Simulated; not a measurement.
**CH7ClGeSi: a spread of methods and bases**

How do the results and run time of CH7ClGeSi respond when the settings are drawn wide?

Program: an electronic-structure code, Gaussian basis. Level of theory: the settings change from run to run. These are calculated values, not measurements.

## Step 1: The geometry

The structure was relaxed beforehand with PBE0-D4 in a triple-zeta def2 set.

11 atoms, charge 0, spin multiplicity 1.

Atoms are counted from 1 here; the program's logs count them from 0.

Bond lengths: C1–Si2 1.862 Å, C1–H5 1.092 Å, C1–H6 1.092 Å, C1–H7 1.094 Å, Si2–Cl3 2.070 Å, Si2–Ge4 2.379 Å, Si2–H8 1.487 Å, Ge4–H9 1.540 Å, Ge4–H10 1.538 Å, Ge4–H11 1.536 Å. Angles: Si2–C1–H5 110.9°, Si2–C1–H6 110.5°, Si2–C1–H7 110.0°, H5–C1–H6 108.5°, H5–C1–H7 108.4°, H6–C1–H7 108.5°, C1–Si2–Cl3 108.9°, C1–Si2–Ge4 112.6°, C1–Si2–H8 110.5°, Cl3–Si2–Ge4 107.8°, Cl3–Si2–H8 106.5°, Ge4–Si2–H8 110.3°, Si2–Ge4–H9 110.3°, Si2–Ge4–H10 110.1°, Si2–Ge4–H11 110.8°, H9–Ge4–H10 108.3°, H9–Ge4–H11 108.5°, H10–Ge4–H11 108.8°.

## Step 2: PBE0/def2-SVP

This run has atoms shaken by 0.15 Å.

in.yaml

```yaml
crystal:
  periodic: [false, false, false]
  atoms:
    - {symbol: C, position_ang: [-0.039017, 1.547411, 0.771610]}
    - {symbol: Si, position_ang: [0.176062, -0.009590, 0.650013]}
    - {symbol: Cl, position_ang: [2.273071, -0.434364, 0.480968]}
    - {symbol: Ge, position_ang: [-0.356466, -1.139821, -1.319611]}
    - {symbol: H, position_ang: [0.613742, 1.889461, -0.292489]}
    - {symbol: H, position_ang: [0.462786, 2.114706, 1.646296]}
    - {symbol: H, position_ang: [-1.052275, 1.739349, 0.857390]}
    - {symbol: H, position_ang: [0.119703, -0.714054, 2.012545]}
    - {symbol: H, position_ang: [-1.950087, -1.194711, -0.963680]}
    - {symbol: H, position_ang: [0.072680, -0.734718, -2.595097]}
    - {symbol: H, position_ang: [-0.289458, -2.632379, -1.189232]}
basis:
  gaussian: {orbitals: def2-SVP}
hamiltonian: {xc: {name: PBE0}}
output: {forces: true}
```

Run with:

```bash
$ dft run in.yaml --threads 4 --pin off --events-out ev --progress --plain --max-ram 10444MiB
```

What it wrote, cut to the lines that bear on the results:

```text
Functional definition: PBE0
  name "PBE0"
  cite "Adamo & Barone, J. Chem. Phys. 110, 6158 (1999) doi:10.1063/1.478522"
  cite "Perdew, Burke & Ernzerhof, Phys. Rev. Lett. 77, 3865 (1996) doi:10.1103/PhysRevLett.77.3865"
  parent pbe
[...]
1149 factors; integrals over basis functions are off by at most 1.4e-3 eV
[...]
mean field -78037.90178437 eV, -2867.8399945861 hartree, gradient 8.3e-5 eV, S^2 0.000000; 0 other end points of the search recorded, 0 dependent functions left out
[...]
reference -78037.90181385 eV, -2867.8399956693 hartree; 38, 38 occupied and 79, 79 virtual orbitals, 1149 factors
Total energy: -78037.90181385 eV, -2867.8399956693 hartree
Atom 0 at    -0.039017     1.547411     0.771610 Å, force     3.593372    11.028715    -0.957691 eV/Å
Atom 1 at     0.176062    -0.009590     0.650013 Å, force     3.934640   -11.064146     0.760821 eV/Å
Atom 2 at     2.273071    -0.434364     0.480968 Å, force     0.372224     0.324973    -0.088267 eV/Å
Atom 3 at    -0.356466    -1.139821    -1.319611 Å, force    -3.291615    -1.094217     3.315908 eV/Å
Atom 4 at     0.613742     1.889461    -0.292489 Å, force    -2.461097    -0.194287     2.879712 eV/Å
Atom 5 at     0.462786     2.114706     1.646296 Å, force    -0.543001    -1.053759    -1.277208 eV/Å
Atom 6 at    -1.052275     1.739349     0.857390 Å, force    -2.657952     1.248414    -0.587448 eV/Å
Atom 7 at     0.119703    -0.714054     2.012545 Å, force    -0.936920    -0.066031    -0.672266 eV/Å
Atom 8 at    -1.950087    -1.194711    -0.963680 Å, force     0.548511     0.434990    -1.021282 eV/Å
Atom 9 at     0.072680    -0.734718    -2.595097 Å, force     0.713904     1.150430    -2.506617 eV/Å
Atom 10 at    -0.289458    -2.632379    -1.189232 Å, force     0.727935    -0.715081     0.154339 eV/Å
Dipole moment:    -0.395189     0.475254    -0.055485 e Å
```

Run time: 1.6 s. Hardware: 4 threads of Arm Neoverse V2, shared host.

Largest force 11.768 eV/Å, dipole 2.98 D.

## Step 3: BHLYP/def2-mTZVP

Set apart from the defaults: unrestricted orbitals.

in.yaml

```yaml
crystal:
  periodic: [false, false, false]
  atoms:
    - {symbol: C, position_ang: [0.091737, 1.581460, 0.754239]}
    - {symbol: Si, position_ang: [0.416570, -0.250783, 0.678232]}
    - {symbol: Cl, position_ang: [2.460659, -0.566274, 0.589624]}
    - {symbol: Ge, position_ang: [-0.559402, -1.275051, -1.234340]}
    - {symbol: H, position_ang: [0.464091, 2.080306, -0.142682]}
    - {symbol: H, position_ang: [0.583576, 2.021035, 1.624768]}
    - {symbol: H, position_ang: [-0.982959, 1.767694, 0.832659]}
    - {symbol: H, position_ang: [-0.060673, -0.915295, 1.919351]}
    - {symbol: H, position_ang: [-2.089170, -1.097686, -1.214276]}
    - {symbol: H, position_ang: [-0.015867, -0.624534, -2.517422]}
    - {symbol: H, position_ang: [-0.243163, -2.777872, -1.269555]}
basis:
  gaussian: {orbitals: def2-mTZVP}
magnetization: {spin_polarized: true, initial_magnetization: 0}
hamiltonian: {xc: {name: BHLYP}}
```

Launched as before.

What it wrote:

```text
Functional definition: BHLYP
  name "BHLYP"
  cite "Becke, J. Chem. Phys. 98, 1372 (1993) doi:10.1063/1.464304"
  cite "Becke, Phys. Rev. A 38, 3098 (1988) doi:10.1103/PhysRevA.38.3098"
  cite "Lee, Yang & Parr, Phys. Rev. B 37, 785 (1988) doi:10.1103/PhysRevB.37.785"
  parameter a = 0.5
  exchange = (1 - a)*b88_x + a*exact_x
  correlation = lyp_c
1136 factors; integrals over basis functions are off by at most 1.1e-3 eV
mean field evaluation 1: about -78066.9074 eV, gradient 2.9e1 eV
mean field evaluation 2: about -78067.7756 eV, gradient 2.4e1 eV
mean field evaluation 4: about -78070.4721 eV, gradient 8.4e-1 eV
mean field evaluation 8: about -78070.4694 eV, gradient 9.4e-3 eV
mean field -78070.46937182 eV, -2869.0368313497 hartree, gradient 2.9e-5 eV, S^2 0.000000; 0 other end points of the search recorded, 0 dependent functions left out
reference -78070.46958484 eV, -2869.0368391778 hartree; 38, 38 occupied and 82, 82 virtual orbitals, 1136 factors
Total energy: -78070.46958484 eV, -2869.0368391778 hartree
```

Wall time 1.9 s (4 threads of Arm Neoverse V2, shared host).

⟨S²⟩ 0.000.

## Step 4: HF/cc-pVTZ-DK

This run has a grid of angular degree 11, high accuracy.

Edit in.yaml of step 3 so:

```diff
@@ -15,4 +15,4 @@
 basis:
-  gaussian: {orbitals: def2-mTZVP}
-magnetization: {spin_polarized: true, initial_magnetization: 0}
-hamiltonian: {xc: {name: BHLYP}}
+  gaussian: {orbitals: cc-pVTZ-DK, final_grid: {core_spheres: 5, valence_spheres: 4, degree: 11}}
+hamiltonian: {xc: {name: HF}}
+accuracy: high
```

Launched as before.

What it wrote:

```text
Functional definition: HF
  name "HF"
  cite "Fock, Z. Phys. 61, 126 (1930) doi:10.1007/BF01340294"
  parent pbe
  exchange = exact_x
  correlation = 0
4142 factors; integrals over basis functions are off by at most 2.4e-8 eV
mean field evaluation 1: about -78627.8458 eV, gradient 2.7e1 eV
mean field evaluation 2: about -78628.0830 eV, gradient 2.7e1 eV
mean field evaluation 4: about -78630.4122 eV, gradient 2.9e0 eV
mean field evaluation 8: about -78630.4532 eV, gradient 1.6e-1 eV
mean field evaluation 16: about -78630.4533 eV, gradient 5.0e-8 eV
mean field -78630.45326472 eV, -2889.6158598428 hartree, gradient 5.0e-8 eV, S^2 0.000000; 0 other end points of the search recorded, 0 dependent functions left out
reference -78630.45326472 eV, -2889.6158598428 hartree; 38, 38 occupied and 201, 201 virtual orbitals, 4142 factors
Total energy: -78630.45326472 eV, -2889.6158598428 hartree
Relativity: scalar
```

It took 9.5 s on 4 threads of Arm Neoverse V2, shared host; peak memory 1.6 GiB.

## Step 5: MP2/STO-3G

This run has high accuracy.

Edit in.yaml of step 4 so:

```diff
@@ -15,4 +15,5 @@
 basis:
-  gaussian: {orbitals: cc-pVTZ-DK, final_grid: {core_spheres: 5, valence_spheres: 4, degree: 11}}
+  gaussian: {orbitals: STO-3G}
 hamiltonian: {xc: {name: HF}}
+correlation: {method: mp2}
 accuracy: high
```

Same command.

What it wrote:

```text
Functional definition: HF
  name "HF"
  cite "Fock, Z. Phys. 61, 126 (1930) doi:10.1007/BF01340294"
  parent pbe
  exchange = exact_x
  correlation = 0
888 factors; integrals over basis functions are off by at most 6.2e-9 eV
mean field evaluation 1: about -77102.7823 eV, gradient 1.6e1 eV
mean field evaluation 2: about -77102.8562 eV, gradient 1.6e1 eV
mean field evaluation 4: about -77104.1452 eV, gradient 8.6e-1 eV
mean field evaluation 8: about -77104.1483 eV, gradient 1.9e-6 eV
mean field -77104.14833397 eV, -2833.5251882047 hartree, gradient 7.0e-8 eV, S^2 0.000000; 0 other end points of the search recorded, 0 dependent functions left out
20 core orbitals not correlated: weight in the atoms' cores, before any rotation towards them, 1.000 or more for the frozen orbitals, at most 0.000 for the correlated occupied ones
reference -77104.14833397 eV, -2833.5251882047 hartree; 18, 18 occupied and 10, 10 virtual orbitals, 888 factors
second order -3.53702543 eV of doubles, -0.00000000 eV of singles
Total energy: -77107.68535940 eV, -2833.6551714917 hartree
```

Run time: 0.3 s. Hardware: 4 threads of Arm Neoverse V2, shared host.

## Step 6: B2GP-PLYP/pcseg-2

This run has charge +1, multiplicity 2.

Edit in.yaml of step 5 so:

```diff
@@ -15,5 +15,6 @@
 basis:
-  gaussian: {orbitals: STO-3G}
-hamiltonian: {xc: {name: HF}}
-correlation: {method: mp2}
-accuracy: high
+  gaussian: {orbitals: pcseg-2}
+total_charge: 1
+magnetization: {spin_polarized: true, initial_magnetization: 1}
+hamiltonian: {xc: {name: B2GP-PLYP}}
+output: {forces: true}
```

Same command.

What it wrote, cut to the lines that bear on the results:

```text
Functional definition: B2GP-PLYP
  name "B2GP-PLYP"
  cite "Karton, Tarnopolsky, Lamère, Schatz & Martin, J. Phys. Chem. A 112, 12868 (2008) doi:10.1021/jp801805p"
  cite "Becke, Phys. Rev. A 38, 3098 (1988) doi:10.1103/PhysRevA.38.3098"
  cite "Lee, Yang & Parr, Phys. Rev. B 37, 785 (1988) doi:10.1103/PhysRevB.37.785"
[...]
1445 factors; integrals over basis functions are off by at most 1.0e-3 eV
[...]
mean field -78030.68568585 eV, -2867.5748078564 hartree, gradient 9.6e-6 eV, S^2 0.759666; 2 other end points of the search recorded, 0 dependent functions left out
20 core orbitals not correlated: weight in the atoms' cores, before any rotation towards them, 1.000 or more for the frozen orbitals, at most 0.000 for the correlated occupied ones
reference -78030.68583778 eV, -2867.5748134400 hartree; 18, 17 occupied and 201, 202 virtual orbitals, 1445 factors
[...]
Atom 1 at     0.416570    -0.250783     0.678232 Å, force     2.013678     1.391397     2.901919 eV/Å
Atom 2 at     2.460659    -0.566274     0.589624 Å, force    -1.133193    -0.132724    -0.353231 eV/Å
Atom 3 at    -0.559402    -1.275051    -1.234340 Å, force    -1.218890    -1.500886    -2.840744 eV/Å
Atom 4 at     0.464091     2.080306    -0.142682 Å, force    -0.071696     0.018128     0.181069 eV/Å
Atom 5 at     0.583576     2.021035     1.624768 Å, force     0.111685    -0.403618     0.019392 eV/Å
Atom 6 at    -0.982959     1.767694     0.832659 Å, force     0.173365    -0.066951    -0.021353 eV/Å
Atom 7 at    -0.060673    -0.915295     1.919351 Å, force    -0.144094    -0.385990    -0.548557 eV/Å
Atom 8 at    -2.089170    -1.097686    -1.214276 Å, force     0.295292     0.312585     0.591389 eV/Å
Atom 9 at    -0.015867    -0.624534    -2.517422 Å, force     0.230245     0.229863     0.530413 eV/Å
Atom 10 at    -0.243163    -2.777872    -1.269555 Å, force     0.248576     0.294643     0.493596 eV/Å
Dipole moment:    -0.362750     0.232828     0.113875 e Å
```

It took 28 s on 4 threads of Arm Neoverse V2, shared host; peak memory 1.2 GiB.

Largest force 3.796 eV/Å, ⟨S²⟩ 0.760.

## Step 7: PBE/cc-pVTZ-DK

Options: density fitting with cc-pVTZ-jkfit, D3(BJ) dispersion.

Edit in.yaml of step 6 so:

```diff
@@ -15,6 +15,4 @@
 basis:
-  gaussian: {orbitals: pcseg-2}
-total_charge: 1
-magnetization: {spin_polarized: true, initial_magnetization: 1}
-hamiltonian: {xc: {name: B2GP-PLYP}}
+  gaussian: {orbitals: cc-pVTZ-DK, fitting: {mean_field: cc-pVTZ-jkfit}}
+hamiltonian: {xc: {name: PBE}, dispersion: d3bj}
 output: {forces: true}
```

The command is unchanged.

What it wrote, cut to the lines that bear on the results:

```text
Functional definition: PBE
  name "PBE"
  cite "Perdew, Burke & Ernzerhof, Phys. Rev. Lett. 77, 3865 (1996) doi:10.1103/PhysRevLett.77.3865"
  parent pbe
[...]
738 factors; integrals over basis functions are off by at most 7.4e-1 eV
[...]
mean field -78703.00232964 eV, -2892.2819888031 hartree, gradient 4.5e-5 eV, S^2 0.000000; 0 other end points of the search recorded, 0 dependent functions left out
[...]
reference -78703.00237643 eV, -2892.2819905228 hartree; 38, 38 occupied and 201, 201 virtual orbitals, 738 factors
Total energy: -78703.27052790 eV, -2892.2918449077 hartree
Relativity: scalar
Atom 0 at     0.091737     1.581460     0.754239 Å, force    -0.029240     0.107059    -0.001878 eV/Å
Atom 1 at     0.416570    -0.250783     0.678232 Å, force    -0.250881    -0.111985    -0.111877 eV/Å
Atom 2 at     2.460659    -0.566274     0.589624 Å, force     0.429091    -0.073213    -0.017991 eV/Å
Atom 3 at    -0.559402    -1.275051    -1.234340 Å, force    -0.002902    -0.005142     0.004269 eV/Å
Atom 4 at     0.464091     2.080306    -0.142682 Å, force     0.064708     0.090227    -0.161262 eV/Å
Atom 5 at     0.583576     2.021035     1.624768 Å, force     0.089488     0.080503     0.159529 eV/Å
Atom 6 at    -0.982959     1.767694     0.832659 Å, force    -0.193951     0.039984     0.013052 eV/Å
Atom 7 at    -0.060673    -0.915295     1.919351 Å, force    -0.073139    -0.100827     0.174097 eV/Å
Atom 8 at    -2.089170    -1.097686    -1.214276 Å, force    -0.038783    -0.003378    -0.012758 eV/Å
Atom 9 at    -0.015867    -0.624534    -2.517422 Å, force     0.005508     0.006788    -0.032140 eV/Å
Atom 10 at    -0.243163    -2.777872    -1.269555 Å, force     0.000100    -0.030016    -0.013039 eV/Å
Dipole moment:    -0.274346     0.230617     0.040737 e Å
```

It took 2 s on 4 threads of Arm Neoverse V2, shared host.

Largest force 0.436 eV/Å, dipole 1.73 D.

(Continued in part 2 of 2.)
